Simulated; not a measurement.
# LaZrO3F: further runs on a relaxed guess

Aim: for this structure of LaZrO3F, compute bands, density of states and charges.

Method: DFT PBE, scalar-relativistic, plane waves, PAW.

1 further run of the same task is left out (it didn't finish). Runs told in other sessions of the task aren't counted.

### 1 Starting point

Symmetry: Pmmm, No. 47, orthorhombic system. Conventional cell: a = 3.774 Å, b = 3.922 Å, c = 5.615 Å, α = 90.00°, β = 90.00°, γ = 90.00°. Around La (site symmetry mmm) lie 4 O at 2.50 Å and 4 F at 2.72 Å. Zr (site symmetry mmm) has 6 O at 1.96 to 2.26 Å and 2 F at 2.81 Å in its first shell of neighbours. Around O (site symmetry mm2) lie 2 Zr at 2.26 Å and 2 La at 2.50 Å. O (site symmetry mmm) is surrounded by 2 Zr at 1.96 Å. F (site symmetry mmm) has 4 O at 2.45 Å and 4 La at 2.72 Å and 2 Zr at 2.81 Å in its first shell of neighbours.

As a file:

```
CELL_PARAMETERS angstrom
3.77379 0.00000 0.00000
0.00000 3.92175 0.00000
0.00000 0.00000 5.61488
ATOMIC_POSITIONS crystal
La 0.00000 0.50000 0.50000
Zr 0.50000 0.00000 0.00000
O 0.00000 0.00000 0.22292
O 0.00000 0.00000 0.77708
O 0.50000 0.50000 0.00000
F 0.50000 0.00000 0.50000
```

It is the end of an earlier relaxation with the same method, from a database cell with other species swapped in; it is a trial structure. At a tolerance of 0.02 Å it has space group Pmmm (No. 47); it has 13.85 Å³/atom, an uncorrected energy of -3.16 eV/atom over the elements.

### 2 Bands, states and charges

input.yaml

```yaml
crystal:
  lattice:
    - [3.7737857108, 0.0, 0.0]
    - [0.0, 3.9217524826, 0.0]
    - [0.0, 0.0, 5.61487702]
  atoms:
    - { symbol: La, position: [0.0, 0.5, 0.5] }
    - { symbol: Zr, position: [0.5, 0.0, 0.0] }
    - { symbol: O, position: [0.0, 0.0, 0.2229200728] }
    - { symbol: O, position: [0.0, 0.0, 0.7770799272] }
    - { symbol: O, position: [0.5, 0.5, 0.0] }
    - { symbol: F, position: [0.5, 0.0, 0.5] }
basis:
  ecutwfc: 420
kpoints:
  mp_grid: { grid: [8, 8, 6] }
  band_path:
    path:
      - [[0.0, 0.0, 0.0], [0.5, 0.0, 0.0], [0.5, 0.5, 0.0], [0.0, 0.5, 0.0], [0.0, 0.0, 0.0], [0.0, 0.0, 0.5], [0.5, 0.0, 0.5], [0.5, 0.5, 0.5], [0.0, 0.5, 0.5], [0.0, 0.0, 0.5]]
      - [[0.5, 0.0, 0.0], [0.5, 0.0, 0.5]]
      - [[0.0, 0.5, 0.0], [0.0, 0.5, 0.5]]
      - [[0.5, 0.5, 0.0], [0.5, 0.5, 0.5]]
    npoints: 14
hamiltonian:
  xc: pbe
scf:
  occupations: { method: gaussian, width: 0.02 }
  n_extra_bands: 15
output:
  forces: true
  stress: true
  eigenvalues: true
  populations: true
  dos: { projected: true, de: 0.02, nscf_kmesh: { grid: [12, 12, 9] } }
  bader: true
  write_density: true
  write_potential: true
  elf: true
  volumetric_format: npy
```

The run is started by

```
$ dft run input.yaml --threads 1 --pin off --max-ram 2560MiB --backend cpu --events-out ev --progress --plain --runs-dir out
```

Log:

```text
Warning: RAYON_NUM_THREADS=1 ignored (pool sized by the plan → 1); use --threads N
La: projections on atomic orbitals take those of the free atom [Kr 4d10] 4f0 5s2 5p6 5d1 6s2, of charge +0.00 (hamiltonian.pseudopotentials.projection_atoms); the dataset's partial waves leave at most 1.9e-5 of an orbital's norm unspanned inside its sphere
scf.n_extra_bands = 15 over 24 filled bands (N_el = 48.0): the run solves 39 bands
Engine: dft, x86_64-unknown-linux-gnu
Pseudopotentials: kind: paw
Pseudopotential: La, paw, valence charge 11, recommended cutoff 420 eV (normal), La.paw
Pseudopotential: Zr, paw, valence charge 12, recommended cutoff 420 eV (normal), Zr.paw
Pseudopotential: O, paw, valence charge 6, recommended cutoff 420 eV (normal), O.paw
Pseudopotential: F, paw, valence charge 7, recommended cutoff 420 eV (normal), F.paw
Functional definition: PBE
  parameter kappa = 0.804
  parameter beta = 0.06672455060314922
  exchange = pbe_x(kappa = kappa, mu = beta*pi^2/3)
  correlation = pbe_c(beta = beta)
Crystal: 6 atoms, lattice volume = 83.099 Å³
Basis set: ecut = 420 eV, 1623 PW (Γ), exchange–correlation on 54×54×80 points (8 copies of the dense FFT grid, shifted against one another)
Bands: 39, of which v1, the nominal top of the filled ones, is band 24 counted from 1 (23 counted from 0)
Symmetry: 8 space group operations
Space group: Pmmm (ITA 47), of the structure as read, at distance tolerance 4.4e-5 Å
k-points: 100 of 384
Non-local potential: La, projectors of the file, l = 0: 3, l = 1: 2, l = 2: 2, l = 3: 3
Non-local potential: Zr, projectors of the file, l = 0: 3, l = 1: 2, l = 2: 2, l = 3: 2
Non-local potential: O, projectors of the file, l = 0: 2, l = 1: 2, l = 2: 1
Non-local potential: F, projectors of the file, l = 0: 2, l = 1: 2, l = 2: 1
PAW form: soft (Blöchl's): semilocal exchange-correlation on the pseudo side does not see the compensation charge
PAW one-centre angular grid: La, 590 points (default); XC on 64 Gauss nodes
PAW one-centre angular grid: Zr, 590 points (default); XC on 64 Gauss nodes
PAW one-centre angular grid: O, 110 points (default); XC on 64 Gauss nodes
PAW one-centre angular grid: F, 110 points (default); XC on 64 Gauss nodes
Initial density: superposition of atomic densities (neutral atoms: chi_scale 0, normalization atom), corrected by the library's trained network
Initial wavefunctions: pseudopotential atomic-orbital guess
Functional: x = pbe(κ = 0.804, μ = 0.2195149727645171), c = pbe(β = 0.06672455060314922)
SCF iter   1: F=—  HF=-12953.403620 eV  |F-HF|=—  |Δ(HF+E_count)|=         —  Δρ=4.74e-3  dr2=2.11e-2  ethr=1.77e-3  ⟨swp⟩=5.4  Hψ=14933  notcnv=0  defer=54
preconditioner: auto → Resta (q_TF=auto, 2.490 Å⁻¹)  ε∞=4.4  [insulator: Δε(μ)=1.062 eV  Ē_g=14.760 eV  σ=0.020 eV  W_gap=1.00  n_scr=20 (ndim 8)  ℏωp=27.0 eV  f_vac=0.008  D(μ)=0.00/eV (n_scr^D=0)  ε∞_Penn≈4.4]
SCF iter   2: F=—  HF=-12953.400784 eV  |F-HF|=—  |Δ(HF+E_count)|=   2.84e-3  Δρ=2.01e-3  dr2=5.18e-3  ethr=4.41e-5  ⟨swp⟩=2.0  Hψ=5735  notcnv=0  defer=654
SCF iter   3: F=—  HF=-12953.399923 eV  |F-HF|=—  |Δ(HF+E_count)|=   8.61e-4  Δρ=5.23e-4  dr2=6.21e-4  ethr=1.08e-5  ⟨swp⟩=2.1  Hψ=5445  notcnv=0  defer=654
SCF iter   4: F=—  HF=-12953.399784 eV  |F-HF|=—  |Δ(HF+E_count)|=   1.39e-4  Δρ=1.45e-4  dr2=2.23e-5  ethr=1.29e-6  ⟨swp⟩=2.0  Hψ=5500  notcnv=0  defer=654
SCF iter   5: F=—  HF=-12953.399374 eV  |F-HF|=—  |Δ(HF+E_count)|=   4.10e-4  Δρ=4.87e-5  dr2=1.54e-6  ethr=4.64e-8  ⟨swp⟩=2.0  Hψ=5455  notcnv=0  defer=654
SCF iter   6: F=—  HF=-12953.399374 eV  |F-HF|=—  |Δ(HF+E_count)|=   3.66e-7  Δρ=1.33e-5  dr2=1.43e-7  ethr=3.20e-9  ⟨swp⟩=2.0  Hψ=5166  notcnv=0  defer=654
SCF iter   7: F=-12953.399374 eV  HF=-12953.399374 eV  |F-HF|=7.82e-9  |Δ(HF+E_count)|=   9.20e-8  Δρ=3.58e-6  dr2=9.25e-9  ethr=2.08e-10  ⟨swp⟩=12.1  Hψ=23662  notcnv=0
SCF 1 converged in 7 iterations: F = -12953.399374 eV  dr2 = 9.25e-9
NSCF: frozen V_eff on 172 k-points
NSCF: frozen V_eff on 245 k-points
SCF converged after 7 iterations
Free energy (F): -12953.399374 eV
Harris-Foulkes:  -12953.399374 eV  (|F-HF|=7.82e-9)
Internal energy: -12953.399374 eV  (E = F + TS)
E sigma→0 (E₀):  -12953.399374 eV
Fermi energy:    10.725809 eV
--- Per-component energies (eV) ---
  E_band       = -127.372466
  E_kinetic    = 1258.218429
  E_local      = -2504.176585  (includes V_loc(G=0)·N_el)
  E_nonlocal   = 389.991693
  E_hartree    = 885.512949
  E_xc         = -604.381326
  E_vxc        = -726.006044  (∫ρ·V_xc dr)
  E_paw        = -9044.703483  (= ΣΔE_a)
  E_vpaw       = -316.437358  (= ΣTr[D̂ρ^β])
  E_aug_tail   = 0.009337  (compensation charges beyond the density's cutoff)
  E_ewald      = -3333.870389
  E_smearing   = -0.000000  (= −TS)
  E_closure    = -0.000000  (closes the sum)
  Σ components = -12953.399374   (vs F -12953.399374, Δ=0.00e0)
--- Forces (eV/Å), atoms counted from 1 ---
  atom   1  La     0.00000000     0.00000000     0.00000000
  atom   2  Zr     0.00000000    -0.00000000     0.00000000
  atom   3  O     -0.00000000     0.00000000     0.00082965
  atom   4  O      0.00000000    -0.00000000    -0.00082965
  atom   5  O      0.00000000     0.00000000     0.00000000
  atom   6  F     -0.00000000     0.00000000     0.00000000
  max |Σ_I F_I| component: 1.89e-29 eV/Å
--- Stress (GPa, compression-positive) ---
       -0.006747       0.000000       0.000000
        0.000000       0.032790       0.000000
        0.000000       0.000000       0.045992
  P = ⅓ Tr σ = 0.0240 GPa (0.240 kbar)
--- Band table (eV; the first three rows and the last of 100) ---
  k-point 0: bands = ["-37.8920", "-21.2831", "-16.1648", "-16.0824", "-15.6990", "-12.4977", "-7.3595", "-6.5609", "-6.2106", "-4.9599", "-4.6332", "-3.5556", "5.8212", "5.8581", "5.9275", "6.4063", "6.9035", "7.5952", "7.6783", "8.1981", "8.4981", "9.3783", "9.6037", "10.2321", "11.2195", "13.3999", "13.6433", "13.6483", "13.6596", "13.6685", "13.7680", "13.7946", "13.9016", "14.1620", "14.2690", "15.1854", "15.6806", "16.0268", "16.5777"]
  k-point 1: bands = ["-37.8920", "-21.2833", "-16.1648", "-16.0849", "-15.6990", "-12.4877", "-7.3985", "-6.7196", "-5.9546", "-4.9605", "-4.6336", "-3.6259", "5.7580", "5.7615", "5.8170", "6.6964", "7.1019", "7.5456", "7.5689", "8.1759", "8.5940", "9.3431", "9.4960", "9.9387", "11.4742", "13.3688", "13.5350", "13.6493", "13.6597", "13.7198", "13.8050", "13.8953", "13.9069", "14.2010", "14.2806", "15.2747", "15.7597", "15.9778", "16.8470"]
  k-point 2: bands = ["-37.8920", "-21.2838", "-16.1647", "-16.0899", "-15.6989", "-12.4678", "-7.4827", "-6.8499", "-5.6029", "-4.9615", "-4.6344", "-3.7868", "5.5554", "5.6196", "5.8088", "7.2510", "7.3863", "7.4632", "7.5148", "8.0992", "8.7987", "9.2438", "9.2471", "9.2690", "11.9582", "13.2957", "13.4599", "13.5843", "13.6306", "13.8160", "13.8834", "13.9410", "13.9741", "14.2959", "14.4580", "15.4066", "15.8760", "15.9176", "17.3671"]
  k-point 99: bands = ["-37.8761", "-21.1440", "-16.6212", "-16.0234", "-15.9379", "-12.4936", "-7.1511", "-5.7284", "-5.6544", "-5.4332", "-4.9026", "-3.3363", "4.8650", "5.0038", "5.7980", "6.0593", "6.3007", "6.7375", "7.9944", "8.2861", "8.4686", "8.5959", "9.6869", "9.8510", "12.4973", "13.3550", "13.6316", "13.7189", "13.7494", "13.7753", "13.9263", "13.9847", "14.4504", "15.1920", "15.8227", "16.0430", "16.0680", "16.7609", "17.7130"]
--- Löwdin populations: 6 sites ---
  site symbol       q [e]
     0     La      9.9187
     1     Zr     10.5247
     2      O      6.6556
     3      O      6.6556
     4      O      6.6422
     5      F      7.4390
  spilling = 0.003420 (of n_electrons = 48.000000)
--- Bader charges: 6 sites ---
  site symbol  charge [e]  shift [e]
     0     La      2.1184     0.0000
     1     Zr      2.5913     0.0012
     2      O     -1.2949     0.0003
     3      O     -1.2949     0.0003
     4      O     -1.3052     0.0017
     5      F     -0.8147     0.0000
  estimated error of the sums over rays = 3.8e-4 e
```

Wall time 3.1 min (1 thread of Intel Xeon at 2.50GHz (Skylake/Cascade Lake), shared host); peak memory 0.73 GiB.

Per atom:

```
atom  Löwdin electrons  Bader charge (e)  Bader volume (Å³)
 La1              9.92             +2.12               19.7
 Zr2             10.52             +2.59               10.6
  O3              6.66             -1.29               12.7
  O4              6.66             -1.29               12.7
  O5              6.64             -1.31               15.5
  F6              7.44             -0.81               11.9
```

The Löwdin counts miss 0.16 of the 48 electrons, which the atomic orbitals do not span, so they are no charges.

From bands.tsv, the levels nearest the gap at the path's corners, in eV from the valence-band top:

| point | band 21 | band 22 | band 23 | band 24 | band 25 | band 26 | band 27 | band 28 |
| --- | --- | --- | --- | --- | --- | --- | --- | --- |
| Γ | -1.73 | -0.85 | -0.63 | 0.00 | 0.99 | 3.17 | 3.41 | 3.42 |
| X | -1.44 | -1.22 | -0.72 | -0.60 | 2.38 | 3.10 | 3.18 | 3.36 |
| S | -1.04 | -0.95 | -0.93 | -0.70 | 3.10 | 3.33 | 3.41 | 3.42 |
| Y | -2.51 | -0.78 | -0.66 | -0.31 | 2.82 | 2.88 | 3.15 | 3.37 |
| Γ | -1.73 | -0.85 | -0.63 | 0.00 | 0.99 | 3.17 | 3.41 | 3.42 |
| Z | -1.45 | -1.29 | -1.14 | -1.09 | 1.97 | 3.01 | 3.20 | 3.33 |
| U | -1.23 | -1.23 | -0.91 | -0.91 | 2.75 | 3.06 | 3.14 | 3.32 |
| R | -1.76 | -1.64 | -0.54 | -0.38 | 2.26 | 3.12 | 3.40 | 3.49 |
| T | -1.51 | -1.50 | -1.32 | -0.26 | 3.06 | 3.33 | 3.38 | 3.41 |
| Z | -1.45 | -1.29 | -1.14 | -1.09 | 1.97 | 3.01 | 3.20 | 3.33 |
| X | -1.44 | -1.22 | -0.72 | -0.60 | 2.38 | 3.10 | 3.18 | 3.36 |
| U | -1.23 | -1.23 | -0.91 | -0.91 | 2.75 | 3.06 | 3.14 | 3.32 |
| Y | -2.51 | -0.78 | -0.66 | -0.31 | 2.82 | 2.88 | 3.15 | 3.37 |
| T | -1.51 | -1.50 | -1.32 | -0.26 | 3.06 | 3.33 | 3.38 | 3.41 |
| S | -1.04 | -0.95 | -0.93 | -0.70 | 3.10 | 3.33 | 3.41 | 3.42 |
| R | -1.76 | -1.64 | -0.54 | -0.38 | 2.26 | 3.12 | 3.40 | 3.49 |

Highest filled and lowest empty level along the path:

```
distance (1/Å)  highest filled (eV)  lowest empty (eV)
          0.00                 0.00               0.99
          0.24                -0.10               1.51
          0.48                -0.34               2.52
          0.71                -0.54               2.43
          0.95                -0.61               2.51
          1.18                -0.67               3.08
          1.40                -0.69               3.10
          1.63                -0.70               3.10
          1.87                -0.80               3.12
          2.11                -0.56               3.06
          2.35                -0.34               2.88
          2.58                -0.25               2.52
          2.81                -0.10               1.82
          3.04                -0.03               1.23
          3.27                 0.00               0.99
          3.43                -0.22               1.18
          3.59                -0.76               1.59
          3.75                -1.06               1.92
          3.95                -1.09               2.10
          4.18                -0.72               2.83
          4.42                -0.54               2.89
          4.66                -0.91               2.75
          4.89                -0.77               2.90
          5.12                -0.59               2.57
          5.35                -0.41               2.30
          5.58                -0.30               2.33
          5.82                -0.06               2.75
          6.05                -0.14               3.01
          6.29                -0.26               3.06
          6.52                -0.37               3.04
          6.75                -0.64               2.48
          6.98                -1.10               2.04
          7.13                -0.60               2.39
          7.29                -0.72               2.46
          7.45                -0.86               2.61
          7.61                -0.91               2.74
          7.73                -0.31               2.84
          7.89                -0.29               2.95
          8.05                -0.27               3.04
          8.21                -0.26               3.06
          8.33                -0.76               3.09
          8.49                -0.59               2.79
          8.65                -0.42               2.38
```

States per cell in windows of 1 eV, from dos.tsv and pdos.tsv (zero at the valence-band top):

```
from  to  total  La 5d  La 4f  Zr 4d  O 2p  F 2p
  -5  -4   4.93   0.22   0.04   0.32  1.03  3.13
  -4  -3   3.42   0.15   0.02   0.60  2.33  0.20
  -3  -2   4.99   0.22   0.04   0.47  3.62  0.40
  -2  -1   5.53   0.23   0.09   0.16  4.50  0.34
  -1   0   2.96   0.09   0.10   0.06  2.46  0.18
   0   1   0.00   0.00   0.00   0.00  0.00  0.00
   1   2   0.21   0.10   0.01   0.03  0.01  0.00
   2   3   1.72   0.57   0.58   0.32  0.06  0.04
   3   4  14.81   0.70  12.17   1.34  0.33  0.10
   4   5   4.26   1.14   0.80   1.68  0.39  0.06
   5   6   4.98   2.44   0.08   1.49  0.55  0.04
```

Below -5 eV lie 26 or so more states.

Density in a lattice plane of the grid's cell (edges 3.77 and 5.61 Å, at 0.000 of the third edge), which holds Zr and O and F.

Ten even steps from ' ' (0.09 e/Å³) to '@' (12.85 e/Å³):
```
          ..::--::--::..        
            ..::::::..          
--::..                      ..::
++==::                      ::==
++==::                      ::==
--::..                      ..::
                                
              ..::..            
            ::++**++::          
            --##@@##--          
            ::++**++::          
              ..::..            
                                
--::..                      ..::
++==::                      ::==
++==::                      ::==
--::..                      ..::
            ..::::::..          
          ..::--::--::..        
          ..::::::::::..        
```
Columns run along the first of these edges and rows up along the second, over one cell in 16 and 20 even steps from the bottom left corner. Atoms in the plane (fractional): Zr at (0.50, 0.00), O at (0.00, 0.22), O at (0.00, 0.78), F at (0.50, 0.50).

ELF in the same plane.

Ten even steps from ' ' (0.03) to '@' (0.82):
```
====--..--%%@@##==##@@%%--..--==
@@@@%%==::++@@@@@@@@@@++::==%%@@
%%@@@@%%--::==######==::--%%@@@@
--**@@@@**::  ......  ::**@@@@**
==**@@@@**::          ::**@@@@**
@@@@@@##--    ..::..    --##@@@@
@@@@##--    --**##**--    --##@@
**++--....==%%@@@@@@%%==....--++
....    --%%@@@@%%@@@@%%--    ..
        ==@@@@##++##@@@@==      
....    --%%@@@@%%@@@@%%--    ..
**++--....==%%@@@@@@%%==....--++
@@@@##--    --**##**--    --##@@
@@@@@@##--    ..::..    --##@@@@
==**@@@@**::          ::**@@@@**
--**@@@@**::  ......  ::**@@@@**
%%@@@@%%--::==######==::--%%@@@@
@@@@%%==::++@@@@@@@@@@++::==%%@@
====--..--%%@@##==##@@%%--..--==
        ==@@%%--  --%%@@==      
```
Columns run along the first of these edges and rows up along the second, over one cell in 16 and 20 even steps from the bottom left corner. Atoms in the plane (fractional): Zr at (0.50, 0.00), O at (0.00, 0.22), O at (0.00, 0.78), F at (0.50, 0.50).

Both are smooth fields of the valence electrons: close to the nuclei they are not physical.

Maxima of ELF outside the ion cores: 0.84 in the shell around O, 0.7 Å from O; 0.82 in the shell around F, 0.5 Å from F.

### 3 Changing settings: chi_scale 0.1

input.yaml

```yaml
crystal:
  lattice:
    - [3.7737857108, 0.0, 0.0]
    - [0.0, 3.9217524826, 0.0]
    - [0.0, 0.0, 5.61487702]
  atoms:
    - { symbol: La, position: [0.0, 0.5, 0.5] }
    - { symbol: Zr, position: [0.5, 0.0, 0.0] }
    - { symbol: O, position: [0.0, 0.0, 0.2229200728] }
    - { symbol: O, position: [0.0, 0.0, 0.7770799272] }
    - { symbol: O, position: [0.5, 0.5, 0.0] }
    - { symbol: F, position: [0.5, 0.0, 0.5] }
basis:
  ecutwfc: 420
kpoints:
  mp_grid: { grid: [8, 8, 6] }
hamiltonian:
  xc: pbe
scf:
  occupations: { method: gaussian, width: 0.02 }
  initial_density: { chi_scale: 0.1 }
output:
  forces: true
  eigenvalues: true
  stress: true
```

The run is started by

```
$ dft run input.yaml --threads 1 --pin off --max-ram 2560MiB --backend cpu --events-out ev --progress --plain --runs-dir out
```

Log, shortened:

```text
Warning: RAYON_NUM_THREADS=1 ignored (pool sized by the plan → 1); use --threads N
[...]
[... 6 set-up lines as earlier in the session ...]
[...]
Crystal: 6 atoms, lattice volume = 83.099 Å³
Basis set: ecut = 420 eV, 1623 PW (Γ), exchange–correlation on 54×54×80 points (8 copies of the dense FFT grid, shifted against one another)
Bands: 30, of which v1, the nominal top of the filled ones, is band 24 counted from 1 (23 counted from 0)
[... 2 set-up lines as earlier in the session ...]
[...]
SCF iter  12: F=-12953.399374 eV  HF=-12953.399374 eV  |F-HF|=2.65e-8  |Δ(HF+E_count)|=   2.46e-8  Δρ=6.72e-6  dr2=3.97e-8  ethr=2.08e-10  ⟨swp⟩=12.3  Hψ=16332  notcnv=0
[...]
SCF converged after 12 iterations
Free energy (F): -12953.399374 eV
[...]
E sigma→0 (E₀):  -12953.399374 eV
Fermi energy:    10.725831 eV
[...]
--- Forces (eV/Å), atoms counted from 1 ---
  atom   1  La     0.00000000    -0.00000000     0.00000000
  atom   2  Zr     0.00000000     0.00000000     0.00000000
  atom   3  O     -0.00000000     0.00000000     0.00077307
  atom   4  O      0.00000000    -0.00000000    -0.00077307
  atom   5  O      0.00000000    -0.00000000     0.00000000
  atom   6  F      0.00000000     0.00000000     0.00000000
[...]
--- Stress (GPa, compression-positive) ---
       -0.006657       0.000000       0.000000
        0.000000       0.032747       0.000000
        0.000000       0.000000       0.046020
  P = ⅓ Tr σ = 0.0240 GPa (0.240 kbar)
--- Band table (eV; the first three rows and the last of 100) ---
[...]
```

Wall time 51 s (1 thread of Intel Xeon at 2.50GHz (Skylake/Cascade Lake), shared host); peak memory 0.52 GiB.

```
    run     ending  energy change  pressure (GPa)  gap (eV)  force (eV/Å)  cycles     time
 step 2  converged              0             0.0      0.99          0.00       7  3.1 min
variant  converged   0.0 meV/atom             0.0      0.99          0.00      12     51 s
```

With the changed start the energy agrees within 0.5 meV/atom.

### 4 Outcome

| quantity | value |
| --- | --- |
| gap | 0.99 eV, direct on the path |
| Bader charges | La +2.12, Zr +2.59, O -1.31 to -1.29, F -0.81 e |

The gap is 0.99 eV, with the valence top at Γ and the conduction bottom at Γ on the path. Of the projected weight, the top eV of the valence band is O 2p (84 %), and the lowest eV of the conduction band La 5d (50 %) and Zr 4d (17 %). Bader charges of up to 2.6 e point to polar bonding. These runs have no spin-orbit coupling; with La it would split and shift bands.
